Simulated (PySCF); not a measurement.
# C₈H₇F: NMR shifts

Aim: predict the NMR shifts of C₈H₇F (`C=Cc1cccc(F)c1`).

Computed with PySCF 2.14.0, with density-fitted response routines of our own, on a single molecule in the gas phase. Atoms count from 0, in the outputs and in this text.

## (1) The starting structure

16 atoms, charge 0, multiplicity 1; geometry from: GFN2-xTB.

Bonds of the start (Å): C0–C1 1.33, C1–C2 1.46, C2–C3 1.40, C3–C4 1.38, C4–C5 1.38, C5–C6 1.38, C6–F7 1.35, C6–C8 1.38, C8–C2 1.39, C0–H9 1.08, C0–H10 1.08, C1–H11 1.08, C3–H12 1.08, C4–H13 1.08, C5–H14 1.08, C8–H15 1.08.

## (2) NMR shieldings: PBE0/pcSseg-1

The job: settings as JSON, then the geometry in Å.

```
{"job": {"kind": "nmr", "xc": "PBE0", "basis": "pcSseg-1"}, "charge": 0, "multiplicity": 1}
C      2.733307     0.745034    -0.340605
C      1.877677    -0.269067    -0.300615
C      0.438516    -0.187810    -0.080326
C     -0.310739    -1.366683    -0.071786
C     -1.677685    -1.347934     0.130917
C     -2.339638    -0.148588     0.331018
C     -1.592460     1.015724     0.321594
F     -2.221905     2.196017     0.515873
C     -0.228064     1.020813     0.121592
H      2.431610     1.769465    -0.207818
H      3.783826     0.584099    -0.511523
H      2.250060    -1.276052    -0.443271
H      0.191652    -2.310479    -0.226629
H     -2.235127    -2.272602     0.133532
H     -3.404937    -0.105148     0.491608
H      0.296309     1.962155     0.125031
```

Method: GIAO PBE0/pcSseg-1 NMR shielding, non-relativistic, gas phase.

Predict these results of the whole session: 13C shifts against TMS (PBE0/pcSseg-1); 1H shifts against TMS (PBE0/pcSseg-1); 19F shifts against CFCl3 (PBE0/pcSseg-1).

The runs gave:

```
                                quantity                                                       value
  13C shifts against TMS (PBE0/pcSseg-1)  173.6, 144.3, 143.9, 135.9, 131.1, 121.1, 120.3, 114.7 ppm
   1H shifts against TMS (PBE0/pcSseg-1)                7.76, 7.58, 7.21, 7.10, 6.84, 6.31, 5.71 ppm
19F shifts against CFCl3 (PBE0/pcSseg-1)                                                  -115.9 ppm
measured, and computed on the same scale                                     F7 δ -114.1, -115.9 ppm
```

The one measured 19F shift is missed by -1.8 ppm (computed less measured, unscaled). Vibration, temperature and solvent are missing from the calculation, and it holds one conformer, so part of the miss against the measured shifts is not the functional's. NICS(1)zz of -26 ppm above the planar ring from C2 marks a diatropic (aromatic) ring current.

**Sources of the measured values.**

From G. Saielli, R. Bini, A. Bagno, Computational 19F NMR. 2. Organic compounds, RSC Adv. 2014, ESI (exp. from Berger-Braun-Kalinowski 1994 and Everett 1995): 19F shift of F7 against CFCl3 (phase not stated) -114.1 ppm.

Cost: the PBE0/pcSseg-1 NMR shielding run behind this (16 atoms in its input) needed 38 s of wall time on one thread (processor not recorded).
